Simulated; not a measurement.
# CH7GaSn: one molecule under many settings

How do the results and run time of CH7GaSn respond when the settings are drawn wide?

Computed with an electronic-structure code, Gaussian basis. Level: the settings change from run to run.

## 1. The geometry

The geometry comes from an earlier relaxation with PBE0-D4 in a triple-zeta def2 set; it is a stationary point, not always the lowest conformer. Sn takes a core potential in def2 sets; no spin-orbit term is included.

SMILES `[CH3][GaH][SnH3]`, 10 atoms, charge 0, spin multiplicity 1.

Atoms are counted from 1 here; the program's logs count them from 0.

Bond lengths: C1–Ga2 1.969 Å, C1–H4 1.092 Å, C1–H5 1.091 Å, C1–H6 1.096 Å, Ga2–Sn3 2.625 Å, Ga2–H7 1.578 Å, Sn3–H8 1.713 Å, Sn3–H9 1.714 Å, Sn3–H10 1.713 Å. Angles: Ga2–C1–H4 111.6°, Ga2–C1–H5 112.2°, Ga2–C1–H6 108.2°, H4–C1–H5 109.6°, H4–C1–H6 107.5°, H5–C1–H6 107.6°, C1–Ga2–Sn3 121.4°, C1–Ga2–H7 120.0°, Sn3–Ga2–H7 118.6°, Ga2–Sn3–H8 112.2°, Ga2–Sn3–H9 111.7°, Ga2–Sn3–H10 113.3°, H8–Sn3–H9 106.1°, H8–Sn3–H10 106.6°, H9–Sn3–H10 106.5°.

## 2. BHLYP/def2-TZVPD

Options: D4 dispersion.

Contents of in.yaml:

```yaml
crystal:
  periodic: [false, false, false]
  atoms:
    - {symbol: C, position_ang: [-1.532400, 0.942855, -0.919826]}
    - {symbol: Ga, position_ang: [0.377331, 0.694606, -0.508369]}
    - {symbol: Sn, position_ang: [1.196519, -1.235105, 1.071743]}
    - {symbol: H, position_ang: [-1.676630, 1.378865, -1.910068]}
    - {symbol: H, position_ang: [-2.093551, 0.010669, -0.845992]}
    - {symbol: H, position_ang: [-1.952710, 1.641497, -0.188024]}
    - {symbol: H, position_ang: [1.447992, 1.690074, -1.101865]}
    - {symbol: H, position_ang: [2.423518, -2.187733, 0.348950]}
    - {symbol: H, position_ang: [1.864244, -0.621925, 2.526278]}
    - {symbol: H, position_ang: [-0.054324, -2.313793, 1.527164]}
basis:
  gaussian: {orbitals: def2-TZVPD}
hamiltonian: {xc: {name: BHLYP}, dispersion: d4}
```

On the command line:

```
$ dft run in.yaml --threads 4 --pin off --events-out ev --progress --plain --max-ram 10444MiB
```

The log of the run:

```text
Functional definition: BHLYP
  name "BHLYP"
  cite "Becke, J. Chem. Phys. 98, 1372 (1993) doi:10.1063/1.464304"
  cite "Becke, Phys. Rev. A 38, 3098 (1988) doi:10.1103/PhysRevA.38.3098"
  cite "Lee, Yang & Parr, Phys. Rev. B 37, 785 (1988) doi:10.1103/PhysRevB.37.785"
  parameter a = 0.5
  exchange = (1 - a)*b88_x + a*exact_x
  correlation = lyp_c
1582 factors; their error is unknown
mean field evaluation 1: about -59352.3375 eV, gradient 4.5e1 eV
mean field evaluation 2: about -59352.4890 eV, gradient 4.3e1 eV
mean field evaluation 4: about -59356.7513 eV, gradient 1.8e0 eV
mean field evaluation 8: about -59356.7553 eV, gradient 1.0e-1 eV
mean field evaluation 16: about -59357.2531 eV, gradient 3.7e-5 eV
mean field -59357.25309173 eV, -2181.3388173297 hartree, gradient 3.7e-5 eV, S^2 0.000000; 0 other end points of the search recorded, 0 dependent functions left out
reference -59357.25333118 eV, -2181.3388261297 hartree; 33, 33 occupied and 177, 177 virtual orbitals, 1582 factors
Total energy: -59357.53347745 eV, -2181.3491213150 hartree
```

Run time: 1.6 s. Hardware: 4 threads of Intel Xeon 6975P-C, shared host.

## 3. r2SCANh/def2-TZVPP

This run has atoms shaken by 0.08 Å, a point charge of 2.00 e beside it, D3(BJ) with three-body dispersion, high accuracy.

Contents of in.yaml:

```yaml
crystal:
  periodic: [false, false, false]
  atoms:
    - {symbol: C, position_ang: [-1.532870, 0.934652, -0.916551]}
    - {symbol: Ga, position_ang: [0.399678, 0.741708, -0.596633]}
    - {symbol: Sn, position_ang: [1.288170, -1.304353, 0.908724]}
    - {symbol: H, position_ang: [-1.742291, 1.401439, -2.010750]}
    - {symbol: H, position_ang: [-2.180436, -0.138005, -0.860645]}
    - {symbol: H, position_ang: [-1.815012, 1.657209, -0.113572]}
    - {symbol: H, position_ang: [1.473587, 1.522952, -1.038110]}
    - {symbol: H, position_ang: [2.360303, -2.188970, 0.341720]}
    - {symbol: H, position_ang: [1.840971, -0.793043, 2.499271]}
    - {symbol: H, position_ang: [0.103216, -2.410762, 1.503956]}
basis:
  gaussian: {orbitals: def2-TZVPP, point_charges: [{charge: 2.00, position_ang: [4.923, 0.579, 0.841]}]}
hamiltonian: {xc: {name: r2SCANh}, dispersion: d3bjatm}
accuracy: high
output: {forces: true}
```

Launched as before.

The log of the run, cut to the lines that bear on the results:

```text
Functional definition: r2SCANh
  name "r2SCANh"
  cite "Bursch, Neugebauer, Ehlert & Grimme, J. Chem. Phys. 156, 134105 (2022) doi:10.1063/5.0086040"
  cite "Furness, Kaplan, Ning, Perdew & Sun, J. Phys. Chem. Lett. 11, 8208 (2020) doi:10.1021/acs.jpclett.0c02405"
  cite "Furness, Kaplan, Ning, Perdew & Sun, J. Phys. Chem. Lett. 11, 9248 (2020) doi:10.1021/acs.jpclett.0c03077"
  parent r2scan
[...]
4093 factors; integrals over basis functions are off by at most 2.4e-8 eV
[...]
mean field -59360.90435428 eV, -2181.4729987537 hartree, gradient 5.5e-8 eV, S^2 0.000000; 0 other end points of the search recorded, 0 dependent functions left out
[...]
reference -59360.90435540 eV, -2181.4729987948 hartree; 33, 33 occupied and 194, 194 virtual orbitals, 4093 factors
Total energy: -59360.95934856 eV, -2181.4750197561 hartree
Atom 0 at    -1.532870     0.934652    -0.916551 Å, force    -1.552402    -1.505346    -1.947725 eV/Å
Atom 1 at     0.399678     0.741708    -0.596633 Å, force    -2.984841    -2.389246     0.867757 eV/Å
Atom 2 at     1.288170    -1.304353     0.908724 Å, force    -3.434404     2.642511     2.082060 eV/Å
Atom 3 at    -1.742291     1.401439    -2.010750 Å, force     0.505285    -0.944986     2.750543 eV/Å
Atom 4 at    -2.180436    -0.138005    -0.860645 Å, force     1.911033     3.192539     0.124010 eV/Å
Atom 5 at    -1.815012     1.657209    -0.113572 Å, force    -0.355357    -0.572195    -0.676406 eV/Å
Atom 6 at     1.473587     1.522952    -1.038110 Å, force     2.652404     2.103587    -1.051836 eV/Å
Atom 7 at     2.360303    -2.188970     0.341720 Å, force     3.520544    -2.536766    -1.683595 eV/Å
Atom 8 at     1.840971    -0.793043     2.499271 Å, force     0.441350     0.149784    -0.287317 eV/Å
Atom 9 at     0.103216    -2.410762     1.503956 Å, force     0.204720     0.320728    -0.270962 eV/Å
Dipole moment:    -1.340689     0.126924    -0.526299 e Å
```

Run time: 13 s. Hardware: 4 threads of Intel Xeon 6975P-C, shared host; peak memory 1.6 GiB.

Largest force 4.808 eV/Å, dipole 6.94 D.

## 4. r2SCAN50/def2-SVP

This run has finite nuclei, D3(BJ) dispersion, high accuracy.

Contents of in.yaml:

```yaml
crystal:
  periodic: [false, false, false]
  atoms:
    - {symbol: C, position_ang: [-1.532400, 0.942855, -0.919826]}
    - {symbol: Ga, position_ang: [0.377331, 0.694606, -0.508369]}
    - {symbol: Sn, position_ang: [1.196519, -1.235105, 1.071743]}
    - {symbol: H, position_ang: [-1.676630, 1.378865, -1.910068]}
    - {symbol: H, position_ang: [-2.093551, 0.010669, -0.845992]}
    - {symbol: H, position_ang: [-1.952710, 1.641497, -0.188024]}
    - {symbol: H, position_ang: [1.447992, 1.690074, -1.101865]}
    - {symbol: H, position_ang: [2.423518, -2.187733, 0.348950]}
    - {symbol: H, position_ang: [1.864244, -0.621925, 2.526278]}
    - {symbol: H, position_ang: [-0.054324, -2.313793, 1.527164]}
basis:
  gaussian: {orbitals: def2-SVP, nuclear_model: gaussian}
hamiltonian: {xc: {name: r2SCAN50}, dispersion: d3bj}
accuracy: high
output: {forces: true}
```

Launched as before.

The log of the run, cut to the lines that bear on the results:

```text
Warning: the engine holds no damping parameters fitted to this dispersion correction and functional, so the run takes those fitted to r2scan50 beside the three-body term, which d3bj leaves out (hamiltonian.dispersion, under Limitations)
Functional definition: r2SCAN50
  name "r2SCAN50"
  cite "Bursch, Neugebauer, Ehlert & Grimme, J. Chem. Phys. 156, 134105 (2022) doi:10.1063/5.0086040"
  cite "Furness, Kaplan, Ning, Perdew & Sun, J. Phys. Chem. Lett. 11, 8208 (2020) doi:10.1021/acs.jpclett.0c02405"
  cite "Furness, Kaplan, Ning, Perdew & Sun, J. Phys. Chem. Lett. 11, 9248 (2020) doi:10.1021/acs.jpclett.0c03077"
  parent r2scan
[...]
2506 factors; integrals over basis functions are off by at most 2.7e-8 eV
[...]
mean field -59350.57568671 eV, -2181.0934272213 hartree, gradient 2.1e-8 eV, S^2 0.000000; 0 other end points of the search recorded, 0 dependent functions left out
[...]
reference -59350.57568732 eV, -2181.0934272440 hartree; 33, 33 occupied and 74, 74 virtual orbitals, 2506 factors
Total energy: -59350.64565207 eV, -2181.0959984010 hartree
Atom 0 at    -1.532400     0.942855    -0.919826 Å, force     0.210431    -0.011036     0.052742 eV/Å
Atom 1 at     0.377331     0.694606    -0.508369 Å, force    -0.026549     0.040189    -0.032651 eV/Å
Atom 2 at     1.196519    -1.235105     1.071743 Å, force     0.022235    -0.033715     0.032088 eV/Å
Atom 3 at    -1.676630     1.378865    -1.910068 Å, force    -0.007590    -0.007051     0.016459 eV/Å
Atom 4 at    -2.093551     0.010669    -0.845992 Å, force    -0.007935     0.013430    -0.004585 eV/Å
Atom 5 at    -1.952710     1.641497    -0.188024 Å, force     0.001757    -0.018021    -0.023860 eV/Å
Atom 6 at     1.447992     1.690074    -1.101865 Å, force    -0.130200    -0.114440     0.069463 eV/Å
Atom 7 at     2.423518    -2.187733     0.348950 Å, force    -0.098093     0.081484     0.048190 eV/Å
Atom 8 at     1.864244    -0.621925     2.526278 Å, force    -0.055823    -0.040629    -0.118211 eV/Å
Atom 9 at    -0.054324    -2.313793     1.527164 Å, force     0.091766     0.089788    -0.039635 eV/Å
Dipole moment:    -0.212938     0.167725    -0.153241 e Å
```

It took 4.7 s on 4 threads of Intel Xeon 6975P-C, shared host; peak memory 0.58 GiB.

Largest force 0.217 eV/Å, dipole 1.50 D.

## 5. B97M-V/STO-3G

This run has charge +1, multiplicity 2, restricted open-shell orbitals.

in.yaml, as its differences from that of step 4:

```diff
@@ -14,5 +14,6 @@
 basis:
-  gaussian: {orbitals: def2-SVP, nuclear_model: gaussian}
-hamiltonian: {xc: {name: r2SCAN50}, dispersion: d3bj}
-accuracy: high
+  gaussian: {orbitals: STO-3G}
+total_charge: 1
+magnetization: {spin_polarized: false, initial_magnetization: 1}
+hamiltonian: {xc: {name: B97M-V}}
 output: {forces: true}
```

Same command.

The log of the run, cut to the lines that bear on the results:

```text
Functional definition: B97M-V
  name "B97M-V"
  cite "Mardirossian & Head-Gordon, J. Chem. Phys. 142, 074111 (2015) doi:10.1063/1.4907719"
  cite "Becke, J. Chem. Phys. 107, 8554 (1997) doi:10.1063/1.475007"
  cite "Vydrov & Van Voorhis, J. Chem. Phys. 133, 244103 (2010) doi:10.1063/1.3521275"
  # Of w^i u^j: cxij and so on, Table III.
[...]
  gx(w, u) = cx00 + cx01*u + cx02*u^2 + (cx10 + cx11*u)*w
  gss(w, u) = css00 + css02*u^2 + css10*w + (css32*w^3 + css42*w^4)*u^2
  gos(w, u) = cos00 + cos01*u + cos03*u^3 + cos10*w + cos32*w^3*u^2
[...]
      + integral(e_c_pw_mod_opposite_spin*gos(b97_w_opposite, b97_u_opposite)) + vv10(b, c)
699 factors; integrals over basis functions are off by at most 8.7e-5 eV
[...]
mean field -215207.75357627 eV, -7908.7390708733 hartree, gradient 7.8e-7 eV, S^2 0.750000; 13 other end points of the search recorded, 0 dependent functions left out
[...]
Atom 0 at    -1.532400     0.942855    -0.919826 Å, force     2.002939    -0.164370     0.490181 eV/Å
Atom 1 at     0.377331     0.694606    -0.508369 Å, force    -0.783296     0.698507    -0.633499 eV/Å
Atom 2 at     1.196519    -1.235105     1.071743 Å, force     0.970075    -1.273626     1.112955 eV/Å
Atom 3 at    -1.676630     1.378865    -1.910068 Å, force     0.001152     0.055909    -0.246071 eV/Å
Atom 4 at    -2.093551     0.010669    -0.845992 Å, force    -0.077850    -0.165945    -0.025393 eV/Å
Atom 5 at    -1.952710     1.641497    -0.188024 Å, force    -0.099248     0.136367     0.146016 eV/Å
Atom 6 at     1.447992     1.690074    -1.101865 Å, force    -1.070197    -1.184399     0.741822 eV/Å
Atom 7 at     2.423518    -2.187733     0.348950 Å, force    -0.935977     0.950468     0.264942 eV/Å
Atom 8 at     1.864244    -0.621925     2.526278 Å, force    -0.550078    -0.107368    -1.235096 eV/Å
Atom 9 at    -0.054324    -2.313793     1.527164 Å, force     0.542482     1.054457    -0.615857 eV/Å
Dipole moment:    -0.393108     0.539956    -0.443659 e Å
```

Wall time 18 s (4 threads of Intel Xeon 6975P-C, shared host).

Largest force 2.069 eV/Å.

(Part 1 of 2 ends here.)
